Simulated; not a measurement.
## TePb2Se under changes of volume

One of the cells (32.076 Å³/atom); the others are scaled copies at fixed shape and fractional positions:

```
CELL_PARAMETERS angstrom
2.24710 1.29736 7.33500
-2.24710 1.29736 7.33500
0.00000 -2.59473 7.33500
ATOMIC_POSITIONS crystal
Pb 0.25530 0.25530 0.25530
Pb 0.74470 0.74470 0.74470
Te 0.50000 0.50000 0.50000
Se 0.00000 0.00000 0.00000
```

The cell comes from a database or a generator and needn't be the stable form of this composition.

| Item | Value |
| --- | --- |
| Program | unnamed code |
| Functional | PBEsol |
| Potentials or basis | built-in PAW |
| Cutoff | 420 eV (not typed: the program's choice for these potentials) |
| k mesh | 7 × 7 × 7 |
| Occupations | fermi-dirac, width 0.05 eV |
| Spin | no spin polarisation |

```tsv
volume (Å³/atom)	energy over the lowest point (meV/atom)	pressure (GPa)	gap on the mesh (eV)	largest force (eV/Å)
30.151	?	?	?	?
30.793	0.00	0.0	0.47	0.037
31.434	1.88	-0.9	0.53	0.029
32.076	7.42	-1.8	0.58	0.021
32.717	16.23	-2.6	0.62	0.014
33.359	27.94	-3.3	0.66	0.008
34.000	42.24	-3.9	0.70	0.002
```

**Question.** What does the run at 30.151 Å³/atom give?

**Answer.** Energy over the lowest point 2.21 meV/atom; pressure 1.1 GPa; gap on the mesh 0.42 eV; largest force 0.047 eV/Å.

Worked out: A Birch-Murnaghan fit of order 3 (a polynomial in V^(-2/3)) to the other rows has its minimum at 30.81 Å³/atom with B0 = V·E''(V) = 49 GPa and B' = 4.5 at fixed shape and positions, which overstates the stiffness. It gives 2.23 meV/atom at 30.151 Å³/atom, against the run's 2.21, and -dE/dV = 1.1 GPa, against 1.1. 

Energies are extrapolated to zero smearing.

Caveats: odd divisions of the mesh miss points on the zone boundary, where band edges often lie, so the gap on the mesh can be too wide; spin-orbit coupling is left out, which as a rule narrows the gap of such compounds by several tenths of an eV; the PAW data sets come from PBE, with cores solved anew for the run's functional, which leaves a small shift of forces and pressure.

A mesh can miss the band edges.

Time and hardware: 7 timed runs behind this (PBEsol single point; inputs of 4 atoms) needed 6.8 to 11 s of wall time each (median 8.1 s), on one thread of Intel Xeon at 2.3 GHz. Launch command: `dft run input.yaml --threads 1 --pin off --max-ram 3584MiB --backend cpu --events-out ev --progress --plain --runs-dir out`. The hosts were shared with other jobs. The program was a development build.
